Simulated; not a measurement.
# SnO2: from the listed structure to its properties, part 3 of 3

The task, for SnO2: find the equilibrium cell and compute bands, density of states and charges.

DFT PBEsol, scalar-relativistic, plane waves, PAW. The steps go on from the part before.

### Step 4. Static run: bands, density of states and charges

The input, input.yaml:

```yaml
crystal:
  lattice:
    - [4.741879381, 0.0, 0.0]
    - [0.0, 5.7512576575, 0.0]
    - [0.0, 0.0, 5.2491676034]
  atoms:
    - { symbol: Sn, position: [0.5, 0.6663515703, 0.75] }
    - { symbol: Sn, position: [0.0, 0.8336484297, 0.25] }
    - { symbol: Sn, position: [0.5, 0.3336484297, 0.25] }
    - { symbol: Sn, position: [0.0, 0.1663515703, 0.75] }
    - { symbol: O, position: [0.7309226464, 0.6055611818, 0.077743051] }
    - { symbol: O, position: [0.2309226464, 0.8944388182, 0.922256949] }
    - { symbol: O, position: [0.7690773536, 0.8944388182, 0.577743051] }
    - { symbol: O, position: [0.2690773536, 0.6055611818, 0.422256949] }
    - { symbol: O, position: [0.7309226464, 0.3944388182, 0.577743051] }
    - { symbol: O, position: [0.2309226464, 0.1055611818, 0.422256949] }
    - { symbol: O, position: [0.7690773536, 0.1055611818, 0.077743051] }
    - { symbol: O, position: [0.2690773536, 0.3944388182, 0.922256949] }
basis:
  ecutwfc: 420
kpoints:
  mp_grid: { grid: [6, 6, 6] }
  band_path:
    path:
      - [[0.0, 0.0, 0.0], [0.5, 0.0, 0.0], [0.5, 0.5, 0.0], [0.0, 0.5, 0.0], [0.0, 0.0, 0.0], [0.0, 0.0, 0.5], [0.5, 0.0, 0.5], [0.5, 0.5, 0.5], [0.0, 0.5, 0.5], [0.0, 0.0, 0.5]]
      - [[0.5, 0.0, 0.0], [0.5, 0.0, 0.5]]
      - [[0.0, 0.5, 0.0], [0.0, 0.5, 0.5]]
      - [[0.5, 0.5, 0.0], [0.5, 0.5, 0.5]]
    npoints: 10
hamiltonian:
  xc: pbesol
scf:
  occupations: { method: gaussian, width: 0.02 }
  n_extra_bands: 30
output:
  forces: true
  stress: true
  eigenvalues: true
  populations: true
  dos: { projected: true, de: 0.02, nscf_kmesh: { grid: [9, 9, 9] } }
  bader: false
```

Run with:

```
> dft run input.yaml --threads 4 --pin off --max-ram 10240MiB --backend cpu --events-out ev --progress --plain --runs-dir out
```

What it wrote:

```text
Warning: RAYON_NUM_THREADS=4 ignored (pool sized by the plan → 4); use --threads N
scf.n_extra_bands = 30 over 52 filled bands (N_el = 104.0): the run solves 82 bands
Engine: dft, aarch64-unknown-linux-gnu
Pseudopotentials: kind: paw
Pseudopotential: Sn, paw, valence charge 14, recommended cutoff 420 eV (normal), Sn.paw
Pseudopotential: O, paw, valence charge 6, recommended cutoff 420 eV (normal), O.paw
Functional definition: PBEsol
  exchange = pbesol_x
  correlation = pbesol_c
Crystal: 12 atoms, lattice volume = 143.154 Å³
Basis set: ecut = 420 eV, 2825 PW (Γ), exchange–correlation on 64×80×72 points (8 copies of the dense FFT grid, shifted against one another)
Bands: 82, of which v1, the nominal top of the filled ones, is band 52 counted from 1 (51 counted from 0)
Symmetry: 8 space group operations
Space group: Pbcn (ITA 60), of the structure as read, at distance tolerance 5.2e-5 Å
k-points: 64 of 216
Non-local potential: Sn, projectors of the file, l = 0: 2, l = 1: 2, l = 2: 2, l = 3: 2
Non-local potential: O, projectors of the file, l = 0: 2, l = 1: 2, l = 2: 1
PAW form: soft (Blöchl's): semilocal exchange-correlation on the pseudo side does not see the compensation charge
PAW frozen core: Sn, regenerated for the run's functional, and the local potential with it (the file was generated under x = pbe(κ = 0.804, μ = 0.2195149727645171), c = pbe(β = 0.06672455060314922))
PAW frozen core: O, regenerated for the run's functional, and the local potential with it (the file was generated under x = pbe(κ = 0.804, μ = 0.2195149727645171), c = pbe(β = 0.06672455060314922))
PAW one-centre angular grid: Sn, 590 points (default); XC on 64 Gauss nodes
PAW one-centre angular grid: O, 110 points (default); XC on 64 Gauss nodes
Initial density: superposition of atomic densities (neutral atoms: chi_scale 0, normalization atom), corrected by the library's trained network
Initial wavefunctions: pseudopotential atomic-orbital guess
Functional: x = pbesol(κ = 0.804, μ = 0.12345679012345678), c = pbesol(β = 0.046)
SCF iter   1: F=—  HF=-28286.051335 eV  |F-HF|=—  |Δ(HF+E_count)|=         —  Δρ=1.64e-2  dr2=3.05e-1  ethr=1.77e-3  ⟨swp⟩=5.9  Hψ=22990  notcnv=0  defer=639
preconditioner: auto → Resta (q_TF=auto, 2.587 Å⁻¹)  ε∞=2.9  [insulator: Δε(μ)=1.133 eV  Ē_g=23.190 eV  σ=0.020 eV  W_gap=1.00  n_scr=38 (ndim 8)  ℏωp=31.6 eV  f_vac=0.028  D(μ)=0.00/eV (n_scr^D=0)  ε∞_Penn≈2.9]
SCF iter   2: F=—  HF=-28285.965912 eV  |F-HF|=—  |Δ(HF+E_count)|=   8.54e-2  Δρ=2.88e-3  dr2=5.49e-3  ethr=2.94e-4  ⟨swp⟩=2.0  Hψ=7415  notcnv=0  defer=1646
SCF iter   3: F=—  HF=-28285.964993 eV  |F-HF|=—  |Δ(HF+E_count)|=   9.19e-4  Δρ=1.18e-3  dr2=1.22e-3  ethr=5.28e-6  ⟨swp⟩=2.0  Hψ=7022  notcnv=0  defer=1646
SCF iter   4: F=—  HF=-28285.965175 eV  |F-HF|=—  |Δ(HF+E_count)|=   1.82e-4  Δρ=3.18e-4  dr2=1.26e-4  ethr=1.18e-6  ⟨swp⟩=2.0  Hψ=6704  notcnv=0  defer=1646
SCF iter   5: F=—  HF=-28285.965233 eV  |F-HF|=—  |Δ(HF+E_count)|=   5.79e-5  Δρ=4.35e-5  dr2=3.14e-6  ethr=1.21e-7  ⟨swp⟩=2.9  Hψ=7619  notcnv=0  defer=1646
SCF iter   6: F=—  HF=-28285.965289 eV  |F-HF|=—  |Δ(HF+E_count)|=   5.64e-5  Δρ=6.93e-6  dr2=6.62e-8  ethr=9.62e-11  ⟨swp⟩=11.9  Hψ=33733  notcnv=0
SCF iter   7: F=-28285.965289 eV  HF=-28285.965289 eV  |F-HF|=2.04e-9  |Δ(HF+E_count)|=   6.32e-8  Δρ=2.15e-6  dr2=6.60e-9  ethr=6.36e-11  ⟨swp⟩=2.3  Hψ=14307  notcnv=0
SCF 1 converged in 7 iterations: F = -28285.965289 eV  dr2 = 6.60e-9
NSCF: frozen V_eff on 124 k-points
NSCF: frozen V_eff on 125 k-points
SCF converged after 7 iterations
Free energy (F): -28285.965289 eV
Harris-Foulkes:  -28285.965289 eV  (|F-HF|=2.04e-9)
Internal energy: -28285.965289 eV  (E = F + TS)
E sigma→0 (E₀):  -28285.965289 eV
Fermi energy:    9.703973 eV
--- Per-component energies (eV) ---
  E_band       = -236.750324
  E_kinetic    = 2158.852396
  E_local      = -5584.264386  (includes V_loc(G=0)·N_el)
  E_nonlocal   = 277.873296
  E_hartree    = 2905.154384
  E_xc         = -2087.469708
  E_vxc        = -1123.563983  (∫ρ·V_xc dr)
  E_paw        = -17525.926294  (= ΣΔE_a)
  E_vpaw       = -1775.978186  (= ΣTr[D̂ρ^β])
  E_aug_tail   = 0.019692  (compensation charges beyond the density's cutoff)
  E_ewald      = -8431.626331
  E_core_change = 1.421662  (= ΣΔE_core)
  E_smearing   = -0.000000  (= −TS)
  E_closure    = 0.000000  (closes the sum)
  Σ components = -28285.965289   (vs F -28285.965289, Δ=0.00e0)
--- Forces (eV/Å), atoms counted from 1 ---
  atom   1  Sn     0.00000000     0.00231181    -0.00000000
  atom   2  Sn     0.00000000    -0.00231181     0.00000000
  atom   3  Sn     0.00000000    -0.00231181    -0.00000000
  atom   4  Sn     0.00000000     0.00231181     0.00000000
  atom   5  O     -0.00050369     0.00124911    -0.00152648
  atom   6  O     -0.00050369    -0.00124911     0.00152648
  atom   7  O      0.00050369    -0.00124911    -0.00152648
  atom   8  O      0.00050369     0.00124911     0.00152648
  atom   9  O     -0.00050369    -0.00124911    -0.00152648
  atom  10  O     -0.00050369     0.00124911     0.00152648
  atom  11  O      0.00050369     0.00124911    -0.00152648
  atom  12  O      0.00050369    -0.00124911     0.00152648
  max |Σ_I F_I| component: 6.51e-18 eV/Å
--- Stress (GPa, compression-positive) ---
        0.030193       0.000000       0.000000
        0.000000       0.017809       0.000000
        0.000000       0.000000      -0.016004
  P = ⅓ Tr σ = 0.0107 GPa (0.107 kbar)
--- Band table (eV; the first three rows and the last of 64) ---
  k-point 0: bands = ["-11.5072", "-11.3744", "-11.2908", "-10.9977", "-10.8716", "-10.7126", "-10.6094", "-10.5954", "-10.5579", "-10.5154", "-10.4972", "-10.4915", "-10.4597", "-10.4532", "-10.4189", "-10.4080", "-10.4014", "-10.3964", "-10.3869", "-10.3682", "-9.5219", "-7.8405", "-7.5915", "-7.5020", "-7.2200", "-6.0870", "-6.0286", "-5.8527", "1.2765", "2.2638", "2.4398", "3.9711", "4.3691", "4.6742", "4.9379", "6.1349", "6.1458", "6.2156", "6.3375", "6.9014", "7.0656", "7.0725", "7.6755", "7.7027", "7.9644", "8.1968", "8.4675", "8.4916", "8.4974", "8.9162", "8.9654", "9.0730", "10.3346", "15.1484", "15.2056", "15.7372", "15.9512", "16.8229", "17.5842", "19.0026", "19.0577", "19.1816", "19.7546", "20.2267", "20.2992", "20.4384", "20.5634", "21.2132", "21.5160", "21.5761", "21.6659", "21.8215", "22.4844", "22.5572", "24.9927", "25.0317", "25.9610", "26.0505", "27.2179", "27.3167", "27.6426", "28.2288"]
  k-point 1: bands = ["-11.4614", "-11.4169", "-11.3678", "-10.8908", "-10.8020", "-10.7055", "-10.6826", "-10.6015", "-10.5594", "-10.5154", "-10.5000", "-10.4896", "-10.4829", "-10.4598", "-10.4417", "-10.4040", "-10.3883", "-10.3857", "-10.3851", "-10.3733", "-9.4381", "-7.9953", "-7.5391", "-7.4438", "-7.3078", "-6.0309", "-5.9953", "-5.9379", "1.3315", "2.2889", "2.4948", "4.1187", "4.5811", "4.7418", "4.8511", "5.5014", "5.8896", "6.1156", "6.5439", "6.8549", "6.9223", "7.6198", "7.6334", "7.7595", "7.9231", "8.1161", "8.3760", "8.4709", "8.4742", "8.9140", "8.9685", "8.9827", "11.0135", "15.0214", "15.1396", "15.7773", "16.1389", "16.8386", "17.1536", "18.3620", "19.0576", "19.3182", "19.6496", "20.2630", "20.4157", "20.8201", "20.8730", "21.1005", "21.4523", "21.6785", "21.7268", "21.7442", "22.4914", "22.6510", "24.6530", "25.1352", "25.3740", "26.3982", "26.4430", "27.2998", "27.5662", "28.1595"]
  k-point 2: bands = ["-11.4814", "-11.4634", "-11.3286", "-10.8857", "-10.7220", "-10.6852", "-10.6709", "-10.6232", "-10.5626", "-10.5282", "-10.5115", "-10.5064", "-10.4677", "-10.4616", "-10.4611", "-10.4161", "-10.3888", "-10.3858", "-10.3805", "-10.3750", "-9.1915", "-8.3726", "-7.6007", "-7.4782", "-7.0717", "-6.2027", "-5.9378", "-5.9306", "1.4869", "1.9990", "3.1616", "4.3226", "4.6508", "4.8969", "5.0750", "5.1696", "5.3909", "5.4452", "5.9604", "7.1018", "7.1384", "7.2389", "7.8856", "7.9685", "8.0496", "8.1764", "8.3636", "8.4019", "8.6313", "8.9097", "8.9219", "8.9584", "12.2245", "14.4082", "15.1134", "15.4072", "16.6717", "17.0626", "17.1183", "17.3777", "18.2821", "19.4263", "20.0799", "20.3510", "20.5664", "21.0323", "21.0801", "21.0914", "21.2077", "21.6018", "21.7837", "22.1038", "22.4780", "23.0851", "24.0438", "24.8243", "25.1685", "25.3587", "26.7698", "26.9898", "27.5383", "28.0323"]
  k-point 63: bands = ["-11.3171", "-11.3171", "-11.3171", "-11.3171", "-10.7454", "-10.7454", "-10.7454", "-10.7454", "-10.5406", "-10.5406", "-10.5406", "-10.5406", "-10.4199", "-10.4199", "-10.4199", "-10.4199", "-10.3859", "-10.3859", "-10.3859", "-10.3859", "-7.7811", "-7.7811", "-7.7811", "-7.7811", "-6.7334", "-6.7334", "-6.7334", "-6.7334", "2.9158", "2.9158", "2.9158", "2.9158", "5.1682", "5.1682", "5.1682", "5.1682", "5.8345", "5.8345", "5.8345", "5.8345", "7.5183", "7.5183", "7.5183", "7.5183", "8.0310", "8.0310", "8.0310", "8.0310", "8.7201", "8.7201", "8.7201", "8.7201", "14.4008", "14.4008", "14.4008", "14.4008", "17.5904", "17.5904", "17.5904", "17.5904", "19.8524", "19.8524", "19.8524", "19.8524", "20.5998", "20.5998", "20.5998", "20.5998", "22.1431", "22.1431", "22.1431", "22.1431", "22.9468", "22.9468", "22.9468", "22.9468", "26.0349", "26.0349", "26.0349", "26.0349", "27.7825", "27.7825"]
--- Löwdin populations: 12 sites ---
  site symbol       q [e]
     0     Sn     12.3077
     1     Sn     12.3077
     2     Sn     12.3077
     3     Sn     12.3077
     4      O      6.7795
     5      O      6.7795
     6      O      6.7795
     7      O      6.7795
     8      O      6.7795
     9      O      6.7795
    10      O      6.7795
    11      O      6.7795
  spilling = 0.005126 (of n_electrons = 104.000000)
```

It took 52 s on 4 threads of Arm Neoverse V1, shared host; peak memory 1.2 GiB.

Per atom:

```csv
atom,Löwdin electrons
Sn1,12.31
Sn2,12.31
Sn3,12.31
Sn4,12.31
O5,6.78
O6,6.78
O7,6.78
O8,6.78
O9,6.78
O10,6.78
O11,6.78
O12,6.78
```

The Löwdin counts miss 0.53 of the 104 electrons, which the atomic orbitals do not span, so they are no charges.

From bands.tsv, the levels nearest the gap at the path's corners, in eV from the valence-band top:

| point | band 49 | band 50 | band 51 | band 52 | band 53 | band 54 | band 55 | band 56 |
| --- | --- | --- | --- | --- | --- | --- | --- | --- |
| Γ | -0.59 | -0.17 | -0.12 | -0.01 | 1.25 | 6.06 | 6.12 | 6.65 |
| X | -0.28 | -0.28 | -0.05 | -0.05 | 4.42 | 4.42 | 5.16 | 5.16 |
| S | -0.58 | -0.58 | -0.19 | -0.19 | 4.88 | 4.88 | 5.97 | 5.97 |
| Y | -0.90 | -0.90 | -0.09 | -0.09 | 3.98 | 3.98 | 6.76 | 6.76 |
| Γ | -0.59 | -0.17 | -0.12 | -0.01 | 1.25 | 6.06 | 6.12 | 6.65 |
| Z | -0.24 | -0.24 | -0.18 | -0.18 | 4.34 | 4.34 | 6.07 | 6.07 |
| U | -0.23 | -0.23 | -0.23 | -0.23 | 4.87 | 4.87 | 4.87 | 4.87 |
| R | -0.36 | -0.36 | -0.36 | -0.36 | 5.32 | 5.32 | 5.32 | 5.32 |
| T | -0.31 | -0.31 | -0.31 | -0.31 | 5.43 | 5.43 | 5.43 | 5.43 |
| Z | -0.24 | -0.24 | -0.18 | -0.18 | 4.34 | 4.34 | 6.07 | 6.07 |
| X | -0.28 | -0.28 | -0.05 | -0.05 | 4.42 | 4.42 | 5.16 | 5.16 |
| U | -0.23 | -0.23 | -0.23 | -0.23 | 4.87 | 4.87 | 4.87 | 4.87 |
| Y | -0.90 | -0.90 | -0.09 | -0.09 | 3.98 | 3.98 | 6.76 | 6.76 |
| T | -0.31 | -0.31 | -0.31 | -0.31 | 5.43 | 5.43 | 5.43 | 5.43 |
| S | -0.58 | -0.58 | -0.19 | -0.19 | 4.88 | 4.88 | 5.97 | 5.97 |
| R | -0.36 | -0.36 | -0.36 | -0.36 | 5.32 | 5.32 | 5.32 | 5.32 |

Highest filled and lowest empty level along the path:

```
distance (1/Å)  highest filled (eV)  lowest empty (eV)
          0.00                -0.01               1.25
          0.27                -0.04               2.25
          0.53                 0.00               3.73
          0.77                -0.07               4.47
          0.99                -0.15               4.73
          1.21                -0.19               4.88
          1.47                -0.26               4.53
          1.74                -0.11               4.06
          1.98                -0.09               3.33
          2.20                -0.08               2.02
          2.42                -0.01               1.25
          2.66                -0.11               2.16
          2.90                -0.15               3.64
          3.15                -0.12               4.31
          3.41                -0.06               4.31
          3.68                -0.23               4.87
          3.90                -0.29               5.02
          4.12                -0.35               5.27
          4.36                -0.19               5.11
          4.62                -0.12               5.05
          4.89                -0.31               5.43
          5.11                -0.26               4.88
          5.32                -0.24               4.41
          5.49                -0.05               4.44
          5.73                -0.09               4.73
          5.97                -0.20               4.85
          6.15                -0.08               4.05
          6.39                -0.12               4.56
          6.63                -0.31               5.43
          6.81                -0.20               4.89
          7.05                -0.27               5.05
```

Counts of states by energy window (eV from the valence-band top), total and by projection:

```csv
from,to,total,Sn 5s,Sn 5p,O 2p
-7,-6,3.59,1.12,0.15,2.07
-6,-5,1.71,0.37,0.14,1.07
-5,-4,4.70,0.16,0.91,3.45
-4,-3,7.22,0.13,1.18,5.61
-3,-2,6.45,0.07,0.69,5.40
-2,-1,8.67,0.03,0.29,8.01
-1,0,13.49,0.02,0.07,13.12
0,1,0.01,0.00,0.00,0.01
1,2,0.04,0.02,0.00,0.01
2,3,0.22,0.10,0.01,0.06
3,4,0.62,0.26,0.05,0.20
4,5,2.15,0.93,0.22,0.69
5,6,3.31,1.49,0.31,1.17
6,7,1.66,0.77,0.14,0.61
```

Below -7 eV lie 58 or so more states.

### Step 5. Results

What follows sums up all 3 parts.

| quantity | value |
| --- | --- |
| relaxed cell | a = 4.742 Å, b = 5.751 Å, c = 5.249 Å, α = 90.00°, β = 90.00°, γ = 90.00° |
| space group (0.01 Å) | Pbcn (No. 60) |
| volume | 11.93 Å³/atom |
| formation energy (elements from runs with the same settings, not shown) | -1.71 eV/atom |
| gap | 1.25 eV, indirect on the path |

Relaxation left the volume within 0.5 % of the start. The gap is 1.25 eV, with the valence top between Γ and X and the conduction bottom at Γ on the path. Of the projected weight, the top eV of the valence band is O 2p (98 %), and the lowest eV of the conduction band Sn 5s (50 %) and O 2s (25 %).

These are semilocal Kohn-Sham gaps, which aren't the measured quantity. Such gaps usually fall short of the measured ones. Spin-orbit coupling is left out, though the cell holds Sn; it can move the gap.
